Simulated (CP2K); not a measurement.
# CaPb (P4/mmm) in CP2K: a series of runs

Aim: see how the results for CaPb move with the level of theory and the settings. Levels: PBE, RPBE. Tasks: single point.

Program: CP2K 2026.2. These are calculated values, not measurements. Logs are shortened: lines on timing, memory, paths and dates and some standing lists are left out, and cuts for length are marked.

## Step 1: The crystal as given

Symmetry: P4/mmm, No. 123, tetragonal system. Conventional cell: a = 3.567 Å, b = 3.567 Å, c = 4.628 Å, α = 90.00°, β = 90.00°, γ = 90.00°. Pb (site symmetry 4/mmm) has 8 Ca at 3.42 Å and 4 Pb at 3.57 Å as nearest neighbours. Ca (site symmetry 4/mmm) is surrounded by 8 Pb at 3.42 Å and 4 Ca at 3.57 Å.

The cell comes from a database or a generator and needn't be the stable form of this composition.

## Step 2: Single point, PBE

File capb_scf.inp:

```
&GLOBAL
  PROJECT capb_scf
  RUN_TYPE ENERGY_FORCE
  PRINT_LEVEL LOW
&END GLOBAL
&FORCE_EVAL
  METHOD QS
  STRESS_TENSOR ANALYTICAL
  &DFT
    BASIS_SET_FILE_NAME BASIS_MOLOPT_UZH
    POTENTIAL_FILE_NAME POTENTIAL_UZH
    &MGRID
      CUTOFF 450
      REL_CUTOFF 60
      NGRIDS 5
    &END MGRID
    &QS
      METHOD GPW
      EPS_DEFAULT 1.0E-10
    &END QS
    &KPOINTS
      SCHEME MONKHORST-PACK 8 8 6
      GAMMA_CENTERED T
      SYMMETRY T
      SYMMETRY_BACKEND SPGLIB
    &END KPOINTS
    &SCF
      SCF_GUESS ATOMIC
      EPS_SCF 1.0E-6
      MAX_SCF 100
      ADDED_MOS 10
      CHOLESKY OFF
      EPS_EIGVAL 1.0E-7
      &DIAGONALIZATION ON
        ALGORITHM STANDARD
      &END DIAGONALIZATION
      &MIXING ON
        METHOD BROYDEN_MIXING
        ALPHA 0.4
        BETA 1.5
        NBUFFER 8
      &END MIXING
      &SMEAR ON
        METHOD GAUSSIAN
        SIGMA [eV] 0.05
      &END SMEAR
    &END SCF
    &XC
      &XC_FUNCTIONAL PBE
      &END XC_FUNCTIONAL
    &END XC
    &PRINT
      &KPOINTS ON
      &END KPOINTS
      &MULLIKEN ON
      &END MULLIKEN
      &MO ON
        ENERGIES T
        OCCUPATION_NUMBERS T
        &EACH
          QS_SCF 0
        &END EACH
        ADD_LAST NUMERIC
      &END MO
      &LOWDIN ON
      &END LOWDIN
      &HIRSHFELD ON
        SHAPE_FUNCTION DENSITY
      &END HIRSHFELD
    &END PRINT
  &END DFT
  &SUBSYS
    &CELL
      A 3.5666355947 0.0000000000 0.0000000000
      B 0.0000000000 3.5666355947 0.0000000000
      C 0.0000000000 0.0000000000 4.6275118900
      PERIODIC XYZ
    &END CELL
    &COORD
      SCALED
      Pb  0.5000000000 0.5000000000 0.5000000000
      Ca  0.0000000000 0.0000000000 0.0000000000
    &END COORD
    &KIND Pb
      BASIS_SET TZVP-MOLOPT-PBE-GTH-q4
      POTENTIAL GTH-PBE-q4
    &END KIND
    &KIND Ca
      BASIS_SET TZVP-MOLOPT-PBE-GTH-q10
      POTENTIAL GTH-PBE-q10
    &END KIND
    &PRINT
      &ATOMIC_COORDINATES ON
      &END ATOMIC_COORDINATES
      &CELL ON
      &END CELL
    &END PRINT
  &END SUBSYS
  &PRINT
    &FORCES ON
    &END FORCES
    &STRESS_TENSOR ON
    &END STRESS_TENSOR
  &END PRINT
&END FORCE_EVAL
```

Potentials or basis: POTENTIAL_UZH Pb GTH-PBE-q4, Ca GTH-PBE-q10; TZVP-MOLOPT-PBE-GTH basis.

Command:

```
$ OMP_NUM_THREADS=1 cp2k.psmp -i capb_scf.inp -o capb_scf.out
```

capb_scf.out:

```text

 CP2K| version string:                                       CP2K version 2026.2
 CP2K| Input file name                                              capb_scf.inp

 GLOBAL| Force Environment number                                              1
 GLOBAL| Basis set file name                                    BASIS_MOLOPT_UZH
 GLOBAL| Potential file name                                       POTENTIAL_UZH
 GLOBAL| MM Potential file name                                     MM_POTENTIAL
 GLOBAL| Coordinate file name                                      __STD_INPUT__
 GLOBAL| Method name                                                        CP2K
 GLOBAL| Project name                                                   capb_scf
 GLOBAL| Run type                                                   ENERGY_FORCE
 GLOBAL| FFT library                                                       FFTW3
 GLOBAL| Diagonalization library                                       ScaLAPACK
 GLOBAL| Cholesky decomposition library                                ScaLAPACK
 GLOBAL| DGEMM library                                                      BLAS
 GLOBAL| Direct generalized diagonalization requested                          F
 GLOBAL| Matrix multiplication library                                 ScaLAPACK
 GLOBAL| Global print level                                                  LOW
 GLOBAL| Total number of message passing processes                             1
 GLOBAL| Number of threads for this process                                    1
 GLOBAL| CPU model name                                                  UNKNOWN

 CELL| Volume [angstrom^3]:                                            58.866067
 CELL| Vector a [angstrom]:       3.567     0.000     0.000   |a| =     3.566636
 CELL| Vector b [angstrom]:       0.000     3.567     0.000   |b| =     3.566636
 CELL| Vector c [angstrom]:       0.000     0.000     4.628   |c| =     4.627512
 CELL| Angle (b,c), alpha [degree]:                                    90.000000
 CELL| Angle (a,c), beta  [degree]:                                    90.000000
 CELL| Angle (a,b), gamma [degree]:                                    90.000000
 CELL| Numerically orthorhombic:                                             YES
 CELL| Periodicity                                                           XYZ

 CELL_REF| Volume [angstrom^3]:                                        58.866067
 CELL_REF| Vector a [angstrom     3.567     0.000     0.000   |a| =     3.566636
 CELL_REF| Vector b [angstrom     0.000     3.567     0.000   |b| =     3.566636
 CELL_REF| Vector c [angstrom     0.000     0.000     4.628   |c| =     4.627512
 CELL_REF| Angle (b,c), alpha [degree]:                                90.000000
 CELL_REF| Angle (a,c), beta  [degree]:                                90.000000
 CELL_REF| Angle (a,b), gamma [degree]:                                90.000000
 CELL_REF| Numerically orthorhombic:                                         YES
 CELL_REF| Periodicity                                                       XYZ

[... 9 lines left out ...]

  Total number of            - Atomic kinds:                                   2
                             - Atoms:                                          2
                             - Shell sets:                                     2
                             - Shells:                                        14
                             - Primitive Cartesian functions:                 10
                             - Cartesian basis functions:                     34
                             - Spherical basis functions:                     32

  Maximum angular momentum of- Orbital basis functions:                        2
                             - Local part of the GTH pseudopotential:          2
                             - Non-local part of the GTH pseudopotential:      4

 MODULE QUICKSTEP: ATOMIC COORDINATES IN ANGSTROM

   Atom Kind Element         X             Y             Z       Z(eff)     Mass
      1    1 Pb   82      1.783318      1.783318      2.313756   4.0000 207.2000
      2    2 Ca   20      0.000000      0.000000      0.000000  10.0000  40.0780

 SCF PARAMETERS         Density guess:                                    ATOMIC
[... 9 lines left out ...]
                        --------------------------------------------------------
                        level_shift [a.u.]:                             0.000000
                        added MOs                                        10    0
                        --------------------------------------------------------
                        Mixing method:                            BROYDEN_MIXING
                                                charge density mixing in g-space
                        --------------------------------------------------------
[... 46 lines left out ...]
     3 Broy./Diag. 0.40E+00    0.9     0.03510469       -40.3097860608 -5.22E-02
     4 Broy./Diag. 0.40E+00    0.9     0.00826046       -40.3436104252 -3.38E-02
     5 Broy./Diag. 0.40E+00    0.9     0.00364552       -40.3176314111  2.60E-02
     6 Broy./Diag. 0.40E+00    0.9     0.00205938       -40.3123656371  5.27E-03
     7 Broy./Diag. 0.40E+00    0.9     0.00021243       -40.3119670102  3.99E-04
     8 Broy./Diag. 0.40E+00    0.9     0.00025066       -40.3132441375 -1.28E-03
     9 Broy./Diag. 0.40E+00    0.9     0.00010026       -40.3131931934  5.09E-05
    10 Broy./Diag. 0.40E+00    0.9     0.00009421       -40.3131401159  5.31E-05
    11 Broy./Diag. 0.40E+00    0.9     0.00002111       -40.3131240587  1.61E-05
    12 Broy./Diag. 0.40E+00    0.9     0.00000458       -40.3131269881 -2.93E-06
    13 Broy./Diag. 0.40E+00    0.9     0.00000366       -40.3131328688 -5.88E-06
    14 Broy./Diag. 0.40E+00    0.9     0.00000054       -40.3131311759  1.69E-06

  *** SCF run converged in    14 steps ***

  Electronic density on regular grids:        -14.0000000000        0.0000000000
  Core density on regular grids:               13.9999999975       -0.0000000025
  Total charge density on r-space grids:       -0.0000000025
  Total charge density g-space grids:          -0.0000000025

  Overlap energy of the core charge distribution:               0.00000000000025
  Self energy of the core charge distribution:                -84.54729718817134
  Core Hamiltonian energy:                                     19.48389731056238
  Hartree energy:                                              30.93999193567083
  Exchange-correlation energy:                                 -6.18969222633162
  Smearing free energy correction:                             -0.00003100781521
  Fermi energy:                                                 0.21461991702273

  Total energy:                                               -40.31313117592458
  Total energy (extrapolated to sigma->0):                    -40.31311567201698

 MO| EIGENVALUES AND OCCUPATION NUMBERS FOR K POINT 1
 MO|
 MO|  Index      Eigenvalue [a.u.]        Eigenvalue [eV]             Occupation
 MO|      1              -1.318465             -35.877252               2.000000
 MO|      2              -0.624499             -16.993471               2.000000
 MO|      3              -0.624351             -16.989468               2.000000
 MO|      4              -0.619331             -16.852847               2.000000
 MO|      5              -0.052081              -1.417189               2.000000
 MO|      6               0.150670               4.099931               2.000000
[... 320 lines left out ...]
 MO|     16               0.569462              15.495858               0.000000
 MO|     17               0.623457              16.965141               0.000000
 MO| Sum:                                                              14.000000
 MO| E(Fermi):            0.214620 a.u.          5.840105 eV
 MO| Band gap:            0.095845 a.u.          2.608064 eV

 [... the levels of further k-points ...]

 !-----------------------------------------------------------------------------!
                     Mulliken Population Analysis

 #  Atom  Element  Kind  Atomic population                           Net charge
       1     Pb       1          4.565710                             -0.565710
       2     Ca       2          9.434290                              0.565710
 # Total charge                             14.000000                 -0.000000

 !-----------------------------------------------------------------------------!

 !-----------------------------------------------------------------------------!
                           Hirshfeld Charges

  #Atom  Element  Kind  Ref Charge     Population                    Net charge
      1       Pb     1       4.000          4.066                        -0.066
      2       Ca     2      10.000          9.934                         0.066

  Total Charge                                                           -0.000
 !-----------------------------------------------------------------------------!

 LOWDIN POPULATION ANALYSIS

 #  Atom  Element  Kind  Atomic population                           Net charge
       1     Pb       1          4.194157                             -0.194157
       2     Ca       2          9.805843                              0.194157
 # Total charge                             14.000000                 -0.000000

 ENERGY| Total FORCE_EVAL ( QS ) energy [hartree]            -40.313128887586380

 FORCES| Atomic forces [hartree/bohr]
 FORCES|   Atom     x               y               z               |f|
 FORCES|      1 -3.16931103E-13 -3.12101948E-13 -1.05780128E-12   1.14751754E-12
 FORCES|      2 -1.50178116E-10 -1.50186870E-10 -1.52063382E-10   2.61214154E-10
 FORCES| Sum    -1.50495047E-10 -1.50498972E-10 -1.53121183E-10
 FORCES| Total atomic force                                       2.62192289E-10

 STRESS| Analytical stress tensor [bar]
 STRESS|                        x                   y                   z
 STRESS|      x        1.72277499014E+04  -5.49793365358E-05  -4.40699425029E-05
 STRESS|      y       -5.49793365358E-05   1.72277499014E+04  -4.52109910763E-05
 STRESS|      z       -4.40699425029E-05  -4.52109910763E-05   1.31021268060E+04
 STRESS| 1/3 Trace                                             1.58525422030E+04
 STRESS| Determinant                                           3.88865052949E+12

 STRESS| Eigenvectors and eigenvalues of the analytical stress tensor [bar]
 STRESS|                        1                   2                   3
 STRESS| Eigenvalues   1.31021268060E+04   1.72277498465E+04   1.72277499564E+04
 STRESS|      x           0.000000010682      0.707140620670     -0.707072940084
 STRESS|      y           0.000000010959      0.707072940084      0.707140620670
 STRESS|      z           1.000000000000     -0.000000015302     -0.000000000196
```

Wall time 16 s (1 thread of Arm Neoverse V1, shared host); peak memory 0.25 GiB.

Results:

```
Free energy            : -1096.9760 eV
Pressure               : 1.6 GPa
Band gap on the k mesh : none (metal or under the smearing width)
Mulliken charges       : Pb -0.57; Ca +0.57 e
Hirshfeld charges      : Pb -0.07; Ca +0.07 e
```

Stress tensor (GPa, compression positive):
```
1.72 0.00 0.00
0.00 1.72 0.00
0.00 0.00 1.31
```

Caveat: Mulliken charges move with the basis; the basis of atomic orbitals isn't converged, which shifts pressures, moduli and gaps.

## Step 3: Single point, RPBE

Changes to capb_scf.inp since step 2:

```diff
@@ -44,3 +44,3 @@
         METHOD GAUSSIAN
-        SIGMA [eV] 0.05
+        SIGMA [eV] 0.1
       &END SMEAR
@@ -48,3 +48,7 @@
     &XC
-      &XC_FUNCTIONAL PBE
+      &XC_FUNCTIONAL
+        &GGA_X_RPBE
+        &END GGA_X_RPBE
+        &GGA_C_PBE
+        &END GGA_C_PBE
       &END XC_FUNCTIONAL
@@ -64,7 +68,2 @@
       &END MO
-      &LOWDIN ON
-      &END LOWDIN
-      &HIRSHFELD ON
-        SHAPE_FUNCTION DENSITY
-      &END HIRSHFELD
     &END PRINT
@@ -79,4 +78,3 @@
     &COORD
-      SCALED
-      Pb  0.5000000000 0.5000000000 0.5000000000
+      Pb  1.7833177974 1.7833177974 2.3137559450
       Ca  0.0000000000 0.0000000000 0.0000000000
@@ -96,2 +94,4 @@
       &END CELL
+      &SYMMETRY ON
+      &END SYMMETRY
     &END PRINT
```

Potentials or basis: POTENTIAL_UZH Pb GTH-PBE-q4, Ca GTH-PBE-q10; TZVP-MOLOPT-PBE-GTH basis.

Command:

```
$ OMP_NUM_THREADS=1 cp2k.psmp -i capb_scf.inp -o capb_scf.out
```

It took 17 s on 1 thread of Arm Neoverse V1, shared host; peak memory 0.25 GiB.

The run converged. Its results:

| Property | Result |
| --- | --- |
| Free energy | -1097.8179 eV |
| Pressure | 2.5 GPa |
| Band gap on the k mesh | none (metal or under the smearing width) |
| Mulliken charges | Pb -0.62; Ca +0.62 e |

Stress tensor (GPa, compression positive):
```
2.60 0.00 0.00
0.00 2.60 0.00
0.00 0.00 2.40
```

Levels at points of the mesh, in eV from the Fermi level:
| k point | band 5 | band 6 | band 7 | band 8 | band 9 | band 10 |
| --- | --- | --- | --- | --- | --- | --- |
| (0.00, 0.00, 0.00) | -10.13 | -0.78 | -0.06 | 1.23 | 3.59 | 3.59 |
| (0.00, 0.00, 0.50) | -9.54 | -4.34 | 1.46 | 2.14 | 2.14 | 3.03 |
| (0.00, 0.50, 0.00) | -8.32 | -4.04 | -0.70 | 1.58 | 2.52 | 3.67 |
| (0.00, 0.50, 0.50) | -8.19 | -3.04 | -2.01 | 0.16 | 3.26 | 3.60 |
| (0.50, 0.50, 0.00) | -6.92 | -1.92 | -1.92 | 1.13 | 2.12 | 2.15 |
| (0.50, 0.50, 0.50) | -6.38 | -2.24 | -2.24 | -1.76 | 3.26 | 3.30 |

Caveat: Mulliken charges move with the basis; the potentials were made for another functional, which shifts forces and pressure; the basis of atomic orbitals isn't converged, which shifts pressures, moduli and gaps. Spin-orbit coupling is left out, which matters for the levels of Pb.

## Step 4: Single point, PBE

Changes to capb_scf.inp since step 3:

```diff
@@ -9,6 +9,6 @@
   &DFT
-    BASIS_SET_FILE_NAME BASIS_MOLOPT_UZH
-    POTENTIAL_FILE_NAME POTENTIAL_UZH
+    BASIS_SET_FILE_NAME BASIS_MOLOPT
+    POTENTIAL_FILE_NAME GTH_POTENTIALS
     &MGRID
-      CUTOFF 450
+      CUTOFF 550
       REL_CUTOFF 60
@@ -30,3 +30,3 @@
       MAX_SCF 100
-      ADDED_MOS 10
+      ADDED_MOS 2
       CHOLESKY OFF
@@ -43,4 +43,4 @@
       &SMEAR ON
-        METHOD GAUSSIAN
-        SIGMA [eV] 0.1
+        METHOD FERMI_DIRAC
+        ELECTRONIC_TEMPERATURE 580.23
       &END SMEAR
@@ -48,7 +48,3 @@
     &XC
-      &XC_FUNCTIONAL
-        &GGA_X_RPBE
-        &END GGA_X_RPBE
-        &GGA_C_PBE
-        &END GGA_C_PBE
+      &XC_FUNCTIONAL PBE
       &END XC_FUNCTIONAL
@@ -68,2 +64,11 @@
       &END MO
+      &E_DENSITY_CUBE ON
+        STRIDE 1
+      &END E_DENSITY_CUBE
+      &V_HARTREE_CUBE ON
+        STRIDE 1
+      &END V_HARTREE_CUBE
+      &ELF_CUBE ON
+        STRIDE 1
+      &END ELF_CUBE
     &END PRINT
@@ -78,3 +83,4 @@
     &COORD
-      Pb  1.7833177974 1.7833177974 2.3137559450
+      SCALED
+      Pb  0.5000000000 0.5000000000 0.5000000000
       Ca  0.0000000000 0.0000000000 0.0000000000
@@ -82,3 +88,3 @@
     &KIND Pb
-      BASIS_SET TZVP-MOLOPT-PBE-GTH-q4
+      BASIS_SET SZV-MOLOPT-SR-GTH-q4
       POTENTIAL GTH-PBE-q4
@@ -86,3 +92,3 @@
     &KIND Ca
-      BASIS_SET TZVP-MOLOPT-PBE-GTH-q10
+      BASIS_SET SZV-MOLOPT-SR-GTH-q10
       POTENTIAL GTH-PBE-q10
@@ -94,4 +100,2 @@
       &END CELL
-      &SYMMETRY ON
-      &END SYMMETRY
     &END PRINT
```

Potentials or basis: GTH_POTENTIALS Pb GTH-PBE-q4, Ca GTH-PBE-q10; SZV-MOLOPT-SR-GTH basis.

Command:

```
$ OMP_NUM_THREADS=1 cp2k.psmp -i capb_scf.inp -o capb_scf.out
```

Wall time 6.5 s (1 thread of Arm Neoverse V2, shared host); peak memory 0.27 GiB.

Results (log left out):

| Item | Value |
| --- | --- |
| Free energy | -1092.9329 eV |
| Pressure | 8.4 GPa |
| Band gap on the k mesh | none (metal or under the smearing width) |
| Mulliken charges | Pb -0.95; Ca +0.95 e |

Stress tensor (GPa, compression positive):
```
10.90  0.00  0.00
 0.00 10.90  0.00
 0.00  0.00  3.37
```

Levels at points of the mesh, in eV from the Fermi level:
| k point | band 3 | band 4 | band 5 | band 6 | band 7 | band 8 | band 9 |
| --- | --- | --- | --- | --- | --- | --- | --- |
| (0.00, 0.00, 0.00) | -27.58 | -27.48 | -11.08 | -1.58 | 0.88 | 3.48 | 3.48 |
| (0.00, 0.00, 0.50) | -27.57 | -27.49 | -9.93 | -6.71 | 3.66 | 3.66 | 8.19 |
| (0.00, 0.50, 0.00) | -27.56 | -27.45 | -8.66 | -5.60 | -0.17 | 4.85 | 5.32 |
| (0.00, 0.50, 0.50) | -27.56 | -27.47 | -8.42 | -3.86 | -2.75 | -1.85 | 5.16 |
| (0.50, 0.50, 0.00) | -27.72 | -27.44 | -7.15 | -2.57 | -2.57 | 0.76 | 1.66 |
| (0.50, 0.50, 0.50) | -27.71 | -27.45 | -6.85 | -2.31 | -2.31 | -1.17 | 4.53 |

Caveat: a minimal basis gives rough bond lengths, pressures and levels; Mulliken charges move with the basis; the basis of atomic orbitals isn't converged, which shifts pressures, moduli and gaps. The run has no spin-orbit coupling, so splittings on Pb are missing.

## Step 5: Summary

```csv
level,potentials or basis,smearing,ADDED_MOS,CUTOFF of the grids,gap on the mesh (eV),pressure (GPa)
PBE,"POTENTIAL_UZH Pb GTH-PBE-q4, Ca GTH-PBE-q10; TZVP-MOLOPT-PBE-GTH basis",gaussian 0.05 eV,[10],450 Ry,none,1.6
RPBE,"POTENTIAL_UZH Pb GTH-PBE-q4, Ca GTH-PBE-q10; TZVP-MOLOPT-PBE-GTH basis",gaussian 0.1 eV,[10],450 Ry,none,2.5
PBE,"GTH_POTENTIALS Pb GTH-PBE-q4, Ca GTH-PBE-q10; SZV-MOLOPT-SR-GTH basis",fermi-dirac 0.05 eV,[2],550 Ry,none,8.4
```

Alike in all rows: task single point; no spin polarisation; cell as given; k mesh 8 × 8 × 6.

Caveats: the basis of atomic orbitals isn't converged, which shifts pressures, moduli and gaps; the potentials were made for another functional, which shifts forces and pressure (some runs); a minimal basis gives rough bond lengths, pressures and levels (some runs).

Total energies depend on the potentials used, so only differences within one code and one set of settings carry meaning.
